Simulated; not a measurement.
# Ge: Cu on a Ge site, part 2 of 3

What does Cu on a Ge site do to the electrons of Ge (P6_3/mmc host)? The defect is relaxed in a supercell and its densities are compared with the perfect crystal's.

DFT PBE, scalar-relativistic, plane waves, PAW.

## Step 4: The neutral defect

File input.yaml:

```yaml
crystal:
  lattice:
    - [-5.996379, 3.462011, 6.599378]
    - [5.996379, -3.462011, 6.599378]
    - [5.996379, 10.386033, -6.599378]
  atoms:
    - { symbol: Cu, position: [0.7000686606, 0.3672989397, -0.0008263168], spin: 0.2 }
    - { symbol: Ge, position: [0.1983123073, 0.8650901776, -0.00023941] }
    - { symbol: Ge, position: [0.0270334559, 0.1970457131, 0.1628313933] }
    - { symbol: Ge, position: [0.5334373691, 0.6951234711, 0.1663361698] }
    - { symbol: Ge, position: [0.3656683339, 0.0314687603, 0.3341437798] }
    - { symbol: Ge, position: [0.8602059961, 0.5289312368, 0.3270005898] }
    - { symbol: Ge, position: [0.6978002434, 0.864830079, 0.4999514789] }
    - { symbol: Ge, position: [0.1979263564, 0.3648068231, 0.5000824391] }
    - { symbol: Ge, position: [0.0309943165, 0.6973943194, 0.6653484065] }
    - { symbol: Ge, position: [0.5327896835, 0.2020347112, 0.6727156284] }
    - { symbol: Ge, position: [0.3665332803, 0.5292748128, 0.8333524334] }
    - { symbol: Ge, position: [0.8637580278, 0.0347317861, 0.8374035381] }
    - { symbol: Ge, position: [0.1135069849, 0.4537661347, -0.0001340713] }
    - { symbol: Ge, position: [0.6170477242, 0.9479594423, -5.15324e-05] }
    - { symbol: Ge, position: [0.4468681757, 0.2829645698, 0.1669284688] }
    - { symbol: Ge, position: [0.9490696955, 0.7793511229, 0.1623301997] }
    - { symbol: Ge, position: [0.7819219955, 0.1138938142, 0.3323319051] }
    - { symbol: Ge, position: [0.2801327881, 0.6133634774, 0.3325040143] }
    - { symbol: Ge, position: [0.1144328306, 0.9472451722, 0.4994164968] }
    - { symbol: Ge, position: [0.6147303747, 0.4475873091, 0.5002348984] }
    - { symbol: Ge, position: [0.4494497415, 0.7815818417, 0.6674393139] }
    - { symbol: Ge, position: [0.9474478033, 0.2808219622, 0.6673072809] }
    - { symbol: Ge, position: [0.7867942471, 0.6169459959, 0.8374386328] }
    - { symbol: Ge, position: [0.2795047695, 0.1158774876, 0.8327510684] }
    - { symbol: Ge, position: [0.385662072, 0.05130833, -0.0001632004] }
    - { symbol: Ge, position: [0.8765623945, 0.541401766, -8.98735e-05], spin: 0.2 }
    - { symbol: Ge, position: [0.7193774303, 0.8831883166, 0.1659033529] }
    - { symbol: Ge, position: [0.2157151576, 0.3845949155, 0.1644110159] }
    - { symbol: Ge, position: [0.0500201632, 0.7178942635, 0.3309221788] }
    - { symbol: Ge, position: [0.5519867787, 0.2174980671, 0.3329404424] }
    - { symbol: Ge, position: [0.3850390809, 0.5518324792, 0.5000411206] }
    - { symbol: Ge, position: [0.8849926137, 0.0517242863, 0.4998220651] }
    - { symbol: Ge, position: [0.7188831594, 0.3869109886, 0.668816124] }
    - { symbol: Ge, position: [0.2188504178, 0.8844806601, 0.6667395538] }
    - { symbol: Ge, position: [0.05094826, 0.2200204734, 0.8353576064] }
    - { symbol: Ge, position: [0.5535327344, 0.7173060989, 0.8338498469] }
    - { symbol: Ge, position: [0.7919470864, 0.1467795203, 0.0004261845], spin: 0.2 }
    - { symbol: Ge, position: [0.3042233078, 0.6366837447, -1.93797e-05] }
    - { symbol: Ge, position: [0.1351634344, 0.9705520219, 0.1668065514] }
    - { symbol: Ge, position: [0.6308988374, 0.4584670717, 0.1543776654], spin: 0.2 }
    - { symbol: Ge, position: [0.4679865614, 0.8001480589, 0.3328736194] }
    - { symbol: Ge, position: [0.968191848, 0.3017815844, 0.3317122993] }
    - { symbol: Ge, position: [0.8001853251, 0.6334315021, 0.4972997956] }
    - { symbol: Ge, position: [0.302813028, 0.1358350927, 0.5021507691] }
    - { symbol: Ge, position: [0.134641259, 0.4674992036, 0.666872238] }
    - { symbol: Ge, position: [0.6362717275, 0.9703470079, 0.6683204806] }
    - { symbol: Ge, position: [0.4751849405, 0.3044088125, 0.844895073], spin: 0.2 }
    - { symbol: Ge, position: [0.9679681869, 0.8039202201, 0.8327737685] }
magnetization:
  spin_polarized: true
basis:
  ecutwfc: 420
  fft_grid_basis: typed
kpoints:
  mp_grid: { grid: [2, 2, 2] }
hamiltonian:
  xc: pbe
  pseudopotentials: { kind: paw }
scf:
  occupations: { method: gaussian, width: 0.05 }
output:
  forces: true
  stress: false
  eigenvalues: true
  bader: true
  write_density: true
  volumetric_format: npy
  populations: true
```

Run with:

```sh
> dft run input.yaml --threads 8 --pin off --max-ram 16384MiB --backend cpu --events-out ev --progress --plain --runs-dir out
```

Output:

```text
Warning: RAYON_NUM_THREADS=8 ignored (pool sized by the plan → 8); use --threads N
Engine: dft, aarch64-unknown-linux-gnu
Pseudopotentials: kind: paw
Pseudopotential: Cu, paw, valence charge 19, recommended cutoff 420 eV (normal), Cu.paw
Pseudopotential: Ge, paw, valence charge 14, recommended cutoff 420 eV (normal), Ge.paw
Functional definition: PBE
  parameter kappa = 0.804
  parameter beta = 0.06672455060314922
  exchange = pbe_x(kappa = kappa, mu = beta*pi^2/3)
  correlation = pbe_c(beta = beta)
Crystal: 48 atoms, lattice volume = 1096.000 Å³
Basis set: ecut = 420 eV, 21365 PW (Γ), exchange–correlation on 128×128×192 points (8 copies of the dense FFT grid, shifted against one another)
Bands: 407, of which v1, the nominal top of the filled ones, is band 339 counted from 1 (338 counted from 0)
Symmetry: 1 space group operations
Space group: P1 (ITA 1), of the structure as read, at distance tolerance 1.0e-4 Å
Magnetic group: BNS 1.1 (UNI 1), of the structure as read, at distance tolerance 1.0e-4 Å
k-points: 8
Non-local potential: Cu, projectors of the file, l = 0: 3, l = 1: 2, l = 2: 3, l = 3: 1
Non-local potential: Ge, projectors of the file, l = 0: 2, l = 1: 2, l = 2: 3, l = 3: 1
PAW form: soft (Blöchl's): semilocal exchange-correlation on the pseudo side does not see the compensation charge
PAW one-centre angular grid: Cu, 590 points (default); XC on 64 Gauss nodes
PAW one-centre angular grid: Ge, 590 points (default); XC on 64 Gauss nodes
Initial density: superposition of atomic densities (chi_scale 0.1, normalization cell)
Starting moments: Σ|m| = 1 μB on 5 of 48 sites
Initial wavefunctions: pseudopotential atomic-orbital guess
Functional: x = pbe(κ = 0.804, μ = 0.2195149727645171), c = pbe(β = 0.06672455060314922)
SCF iter   1: F=—  HF=-208489.796631 eV  |F-HF|=—  |Δ(HF+E_count)|=         —  Δρ=3.64e-2 (↑3.56e-2 ↓3.64e-2)  dr2=4.66e1  dr2_m=3.12e-1  M=0.403 μB ∫|m|=0.427 μB  β_m=0.30  ethr=3.10e-3  ⟨swp⟩=6.0  Hψ=21615  notcnv=0
preconditioner: auto → Kerker (q_TF=auto, 2.518 Å⁻¹)  [metal: Δε(μ)=0.015 eV  Ē_g=22.027 eV  σ=0.050 eV  W_gap=0.17  n_scr=300 (ndim 8)  ℏωp=29.0 eV  f_vac=0.008  D(μ)=11.40/eV (n_scr^D=36)]
spin=Collinear: Kerker preconditioning applied to the charge; magnetization (m = ρ↑ − ρ↓) channel mixes plain (no charge-response kernel on spin).
SCF iter   2: F=—  HF=-208489.721179 eV  |F-HF|=—  |Δ(HF+E_count)|=   7.55e-2  Δρ=2.27e-2 (↑1.84e-2 ↓2.27e-2)  dr2=1.36e1  dr2_m=2.35e-1  M=0.037 μB ∫|m|=0.095 μB  β_m=0.30  ethr=3.10e-3  ⟨swp⟩=3.0  Hψ=13540  notcnv=0  defer=927
preconditioner: auto → Resta (q_TF=auto, 2.518 Å⁻¹)  ε∞=2.7  [insulator: Δε(μ)=0.067 eV  Ē_g=22.144 eV  σ=0.050 eV  W_gap=0.64  n_scr=300 (ndim 8)  ℏωp=29.0 eV  f_vac=0.010  D(μ)=3.86/eV (n_scr^D=10)  ε∞_Penn≈2.7]
spin=Collinear: Resta preconditioning applied to the charge; magnetization (m = ρ↑ − ρ↓) channel mixes plain (no charge-response kernel on spin).
[... 6 lines left out ...]
spin-set hold released at iteration 7 (site moments contracting): the magnetisation degrees of freedom join the quasi-Newton model from the next iteration; the mixer history was flushed
[... 7 lines left out ...]
SCF iter  15: F=—  HF=-208486.942717 eV  |F-HF|=—  |Δ(HF+E_count)|=   6.41e-7  Δρ=1.35e-6 (↑1.18e-6 ↓1.35e-6)  dr2=2.23e-7  dr2_m=4.48e-9  M=0.000 μB ∫|m|=0.000 μB  β_m=0.63  ethr=3.36e-10  ⟨swp⟩=2.0  Hψ=7220  notcnv=0  defer=978
SCF iter  16: F=—  HF=-208486.942717 eV  |F-HF|=—  |Δ(HF+E_count)|=   1.37e-8  Δρ=9.97e-7 (↑6.44e-7 ↓9.97e-7)  dr2=4.39e-8  dr2_m=2.19e-9  M=0.000 μB ∫|m|=0.000 μB  β_m=0.71  ethr=1.48e-11  ⟨swp⟩=8.6  Hψ=28299  notcnv=0
SCF iter  17: F=-208486.942717 eV  HF=-208486.942717 eV  |F-HF|=3.37e-8  |Δ(HF+E_count)|=   1.78e-8  Δρ=1.02e-6 (↑8.02e-7 ↓1.02e-6)  dr2=3.92e-8  dr2_m=6.63e-10  M=0.000 μB ∫|m|=0.000 μB  ethr=6.49e-12  ⟨swp⟩=3.0  Hψ=13104  notcnv=0
SCF 1 converged in 17 iterations: F = -208486.942717 eV  dr2 = 3.92e-8
WARN: the starting moments were not kept: the SCF closed with an absolute magnetisation of 1.4e-4 μB, where they sum to 1 μB in size (5 sites). That is at most 0.1 of that sum. Measured as dr2_m measures the in/out step, that magnetisation stands 4.3e-10 eV from none, at or under the dr2_threshold of 1.0e-7 eV: it is no larger than a step whose dr2_m would equal this threshold. The system may hold no moment; this SCF shows only that its start led to no more than that. To try another start: raise the starting moments (crystal.atoms[].spin, magnetization.per_species, magnetization.initial_magnetization, or on a non-collinear deck that types none of these the spinor_matrix: blocks that start its atoms; where the total moment is fixed, keep their sum and leave initial_magnetization as it is; typed ones take the place of any that the run laid by itself, positive ones on a crystal's lanthanoids without a Hubbard term where scf.initial_density.shell_occupations: [] is typed) or, if the notice of its spin-set hold's release reads "site moments contracting" or "site moments show no strong build", lengthen the hold (scf.mixing.spin_hold: { on: { confirm: 4 } }). Each may lead to a state that holds a moment. A second SCF, from the converged charge density, with the starting moments and any scf.initial_density.shell_occupations laid on it anew, would have followed, and was not run: the deck does not ask for one (magnetization.retry_lost_moments is false, the default). To let it run, set magnetization.retry_lost_moments: true and run the deck again, where that key's refused combinations let it; where memory then withholds it, that run's warning says so.
SCF converged after 17 iterations
Magnetization: 0.0001 μB (338.5000 up, 338.5000 down)
Absolute magnetization: 0.0002 μB (∫|ρ↑−ρ↓|, with the PAW one-centre terms)
Spin contamination: 0.0000 ħ² per cell (⟨S²⟩ above its minimum at these occupations)
Per-site moments (μB) at R_I (Å): [(4.026155279932087e-6, 0.9524358520179366), (-2.3779097236360596e-7, 1.011614062586604), (6.169265108998745e-7, 1.0122923391494494), (2.6058799002515555e-6, 1.012033035067432), (7.266085373947877e-7, 1.014403913308207), (-6.014983834015306e-7, 1.0151318161803795), (2.2053367332311595e-7, 1.0128781725671974), (2.3649001323741062e-7, 1.0128111596603595), (7.485921725136053e-7, 1.0141896110970794), (-6.277886135161937e-7, 1.0151305294462547), (2.537641433619079e-6, 1.0118876912317494), (6.088803852296566e-7, 1.0131057349183379), (8.520467754015342e-7, 1.0122897860898925), (6.737191133331196e-7, 1.011909803383885), (3.4072401212241277e-7, 1.0114875734375113), (5.076650897349532e-7, 1.0152484861042819), (2.2165682185254057e-9, 1.0133840876543734), (-1.8549453145545282e-7, 1.0134811562460675), (-1.0336098671991752e-7, 1.0129510295376494), (-1.0192062702992663e-7, 1.0128907614791633), (-1.3250891480747169e-8, 1.0133314362081378), (-1.6637683039775008e-7, 1.0134608766085136), (3.64731801049614e-7, 1.0152853203488919), (4.3253582995902816e-7, 1.0112818202241212), (2.2340906447199175e-7, 1.0167405520683386), (6.791596777488412e-7, 0.9524358520179366), (6.011331021388318e-7, 1.011909803383885), (-1.4051986923184694e-7, 1.0114875734375113), (3.586737379453826e-8, 1.0136816615038273), (-3.057330434350433e-7, 1.0133840876543734), (-1.1002517198917957e-7, 1.0128907614791633), (-1.147646944922799e-7, 1.0129510295376494), (6.310551391425258e-8, 1.013692478836264), (-2.663618573549747e-7, 1.0133314362081378), (-1.3645434332496995e-7, 1.0112818202241212), (6.684274337229672e-7, 1.0122307532483774), (1.054528487330672e-5, 0.9597899801082906), (-1.0677346021552906e-7, 1.011614062586604), (2.2094274768095807e-6, 1.0122923391494494), (-1.6455059798445286e-6, 0.9647391661692636), (1.002259635288482e-6, 1.0128781725671974), (7.235995277017819e-8, 1.01407908060595), (-3.9546472790672327e-7, 1.0135853429868105), (-3.4261984736650613e-7, 1.013560517993861), (1.0741648129921082e-6, 1.0128111596603595), (5.2594623354444746e-8, 1.0140997034951367), (-1.3851568646546492e-6, 0.9636590016946952), (2.209002783842806e-6, 1.0131057349183379)]
Free energy (F): -208486.942717 eV
Harris-Foulkes:  -208486.942717 eV  (|F-HF|=3.37e-8)
Internal energy: -208486.935167 eV  (E = F + TS)
E sigma→0 (E₀):  -208486.938942 eV
Entropy (-TS):   -0.007550 eV (-0.157 meV/atom)
Fermi energy:    8.146545 eV
--- Per-component energies (eV) ---
  E_band       = -7640.345438
  E_kinetic    = 5531.498805
  E_local      = -122590.500159  (includes V_loc(G=0)·N_el)
  E_nonlocal   = 20051.958454
  E_hartree    = 53830.183968
  E_xc         = -3638.597820
  E_vxc        = -3148.447376  (∫ρ·V_xc dr)
  E_paw        = -96588.890955  (= ΣΔE_a)
  E_vpaw       = -15145.258264  (= ΣTr[D̂ρ^β])
  E_aug_tail   = 0.016594  (compensation charges beyond the density's cutoff)
  E_ewald      = -65082.604054
  E_smearing   = -0.007550  (= −TS)
  E_closure    = -0.000000  (closes the sum)
  Σ components = -208486.942717   (vs F -208486.942717, Δ=0.00e0)
--- Forces (eV/Å), atoms counted from 1 ---
  atom   1  Cu    -0.01295411     0.02139256     0.01583434
  atom   2  Ge    -0.00085198     0.00010901    -0.00386458
  atom   3  Ge     0.00135912    -0.00368834     0.00012402
  atom   4  Ge    -0.00007864     0.00448418    -0.00180334
  atom   5  Ge    -0.00088641    -0.00053372    -0.00085594
  atom   6  Ge    -0.00482818     0.00130307     0.00542733
  atom   7  Ge     0.00134784    -0.00179122    -0.00014366
  atom   8  Ge     0.00238082    -0.00223610     0.00013569
  atom   9  Ge    -0.00071920     0.00351285    -0.00120291
  atom  10  Ge    -0.00490795     0.00428735     0.00505451
  atom  11  Ge    -0.00289863    -0.00150997     0.00144942
  atom  12  Ge    -0.00286569     0.00449817    -0.00451332
  atom  13  Ge     0.00058582     0.00163800    -0.00199334
  atom  14  Ge    -0.00189321    -0.00188712     0.00314000
  atom  15  Ge    -0.00375821    -0.00422732     0.00121364
  atom  16  Ge     0.00157987     0.00417252    -0.00503468
  atom  17  Ge    -0.00201890     0.00296883     0.00233263
  atom  18  Ge    -0.00092310    -0.00328651    -0.00287837
  atom  19  Ge     0.00010048    -0.00107659    -0.00336863
  atom  20  Ge     0.00159822     0.00289486    -0.00146800
  atom  21  Ge    -0.00214625     0.00394428     0.00053301
  atom  22  Ge     0.00216526     0.00077502    -0.00213978
  atom  23  Ge     0.00049714    -0.00317270    -0.00610077
  atom  24  Ge     0.00065996     0.00542686     0.00202906
  atom  25  Ge     0.00011945     0.00093224     0.00397955
  atom  26  Ge    -0.00665471    -0.00304149     0.01192344
  atom  27  Ge    -0.00345789     0.00016600     0.00037597
  atom  28  Ge    -0.00050008     0.00163972    -0.00193954
  atom  29  Ge     0.00073189    -0.00153023    -0.00088481
  atom  30  Ge     0.00081662    -0.00025141     0.00535583
  atom  31  Ge     0.00085262    -0.00207337     0.00010489
  atom  32  Ge     0.00100639    -0.00279920    -0.00128022
  atom  33  Ge     0.00128683    -0.00002582    -0.00110670
  atom  34  Ge     0.00068579    -0.00314471     0.00449390
  atom  35  Ge     0.00124818    -0.00108515     0.00094068
  atom  36  Ge     0.00029478     0.00447772    -0.00195042
  atom  37  Ge    -0.01119894    -0.00210187    -0.00745877
  atom  38  Ge    -0.00014013    -0.00275068     0.00276454
  atom  39  Ge     0.00267057     0.00270143     0.00403909
  atom  40  Ge     0.02588073    -0.01419763    -0.01105114
  atom  41  Ge    -0.00128454    -0.00144126     0.00044653
  atom  42  Ge     0.00067080    -0.00628276    -0.00028109
  atom  43  Ge    -0.00037982    -0.00045318     0.00034825
  atom  44  Ge     0.00114041     0.00218963    -0.00155655
  atom  45  Ge    -0.00134594     0.00294509    -0.00272817
  atom  46  Ge     0.00100449    -0.00067700     0.00090226
  atom  47  Ge     0.01512825    -0.01076208    -0.01037452
  atom  48  Ge     0.00088031    -0.00043137     0.00302821
  max |Σ_I F_I| component: 2.45e-6 eV/Å
--- Band table (eV; the first three rows and the last of 16) ---
[... 4 lines left out ...]
--- Löwdin populations: 48 sites ---
  site symbol       q [e]    m [muB]
     0     Cu     18.3566     0.0000
     1     Ge     13.9732    -0.0000
     2     Ge     13.9689     0.0000
     3     Ge     13.9728     0.0000
     4     Ge     13.9794     0.0000
     5     Ge     13.9709    -0.0000
     6     Ge     13.9749     0.0000
     7     Ge     13.9747     0.0000
     8     Ge     13.9793     0.0000
     9     Ge     13.9709    -0.0000
    10     Ge     13.9726     0.0000
    11     Ge     13.9687     0.0000
    12     Ge     13.9723     0.0000
    13     Ge     13.9744     0.0000
    14     Ge     13.9751     0.0000
    15     Ge     13.9663     0.0000
    16     Ge     13.9757     0.0000
    17     Ge     13.9774    -0.0000
    18     Ge     13.9755    -0.0000
    19     Ge     13.9755    -0.0000
    20     Ge     13.9757    -0.0000
    21     Ge     13.9773    -0.0000
    22     Ge     13.9667     0.0000
    23     Ge     13.9747     0.0000
    24     Ge     13.9680     0.0000
    25     Ge     14.2334     0.0000
    26     Ge     13.9736     0.0000
    27     Ge     13.9732    -0.0000
    28     Ge     13.9745     0.0000
    29     Ge     13.9758    -0.0000
    30     Ge     13.9769    -0.0000
    31     Ge     13.9769    -0.0000
    32     Ge     13.9744     0.0000
    33     Ge     13.9758    -0.0000
    34     Ge     13.9733    -0.0000
    35     Ge     13.9733     0.0000
    36     Ge     14.1855     0.0000
    37     Ge     13.9766    -0.0000
    38     Ge     13.9747     0.0000
    39     Ge     14.1306    -0.0000
    40     Ge     13.9750     0.0000
    41     Ge     13.9753     0.0000
    42     Ge     13.9720    -0.0000
    43     Ge     13.9720    -0.0000
    44     Ge     13.9751     0.0000
    45     Ge     13.9752     0.0000
    46     Ge     14.1342    -0.0000
    47     Ge     13.9748     0.0000
  spilling = 0.001596 (of n_electrons = 677.000000)
--- Bader charges: 48 sites ---
  site symbol  charge [e]  shift [e]    m [muB]
     0     Cu     -0.1221     0.0032     0.0000
     1     Ge     -0.0008     0.0001     0.0000
     2     Ge     -0.0021     0.0001     0.0000
     3     Ge     -0.0037     0.0001     0.0000
     4     Ge     -0.0037     0.0001     0.0000
     5     Ge      0.0014     0.0001     0.0000
     6     Ge      0.0005     0.0000     0.0000
     7     Ge      0.0006     0.0000     0.0000
     8     Ge     -0.0037     0.0001     0.0000
     9     Ge      0.0014     0.0001     0.0000
    10     Ge     -0.0039     0.0001     0.0000
    11     Ge     -0.0014     0.0001     0.0000
    12     Ge     -0.0079     0.0001     0.0000
    13     Ge     -0.0100     0.0000     0.0000
    14     Ge     -0.0104     0.0000     0.0000
    15     Ge     -0.0033     0.0001     0.0000
    16     Ge      0.0009     0.0000     0.0000
    17     Ge     -0.0013     0.0000     0.0000
    18     Ge      0.0007     0.0000     0.0000
    19     Ge      0.0008     0.0000     0.0000
    20     Ge      0.0009     0.0000     0.0000
    21     Ge     -0.0012     0.0000     0.0000
    22     Ge     -0.0035     0.0001     0.0000
    23     Ge     -0.0098     0.0000     0.0000
    24     Ge      0.0030     0.0001     0.0000
    25     Ge      0.0158     0.0000     0.0000
    26     Ge     -0.0007     0.0000     0.0000
    27     Ge     -0.0008     0.0000     0.0000
    28     Ge     -0.0023     0.0000     0.0000
    29     Ge      0.0005     0.0000     0.0000
    30     Ge      0.0008     0.0000     0.0000
    31     Ge      0.0008     0.0000     0.0000
    32     Ge     -0.0022     0.0000     0.0000
    33     Ge      0.0005     0.0000     0.0000
    34     Ge     -0.0011     0.0000     0.0000
    35     Ge     -0.0003     0.0000     0.0000
    36     Ge      0.0383     0.0003     0.0001
    37     Ge     -0.0031     0.0000     0.0000
    38     Ge      0.0049     0.0000     0.0000
    39     Ge      0.0619     0.0005     0.0000
    40     Ge      0.0014     0.0000     0.0000
    41     Ge     -0.0036     0.0000     0.0000
    42     Ge      0.0033     0.0000     0.0000
    43     Ge      0.0033     0.0000     0.0000
    44     Ge      0.0014     0.0000     0.0000
    45     Ge     -0.0033     0.0000     0.0000
    46     Ge      0.0587     0.0005     0.0000
    47     Ge      0.0047     0.0000     0.0000
  estimated error of the sums over rays = 4.7e-4 e
```

It took 5 min on 8 threads of Arm Neoverse V2, shared host; peak memory 12 GiB.

Density of the defect cell less that of the perfect one in a lattice plane of the grid's cell (edges 9.57 and 9.57 Å, at 0.000 of the third edge), which holds Cu and Ge.

Ten even steps from '0' (-8.25 e/Å³) to '9' (11.40 e/Å³):
```
444444444444443444444444
444444444444444444444444
444434444444444444444444
444444444444444444444444
444444444444444444444444
444444444444444444444444
444444345444444444444444
444444434444444444444224
444444444444444444446404
444544444444444444445744
444334444444444444444444
443244444444444469544444
444444444444444469644444
444444444444444444444444
444444444444444444444444
444444444444444444454444
444444444444444444781344
444444444444444444401344
444444444444444444444444
444444444444444444444444
```
Columns run along the first of these edges and rows up along the second, over one cell in 24 and 20 even steps from the bottom left corner. Atoms in the plane (fractional): Cu at (0.70, 0.37), Ge at (0.20, 0.87), Ge at (0.11, 0.45), Ge at (0.62, 0.95), Ge at (0.39, 0.05), Ge at (0.88, 0.54), Ge at (0.79, 0.15), Ge at (0.30, 0.64).

[end of part 2 of 3]
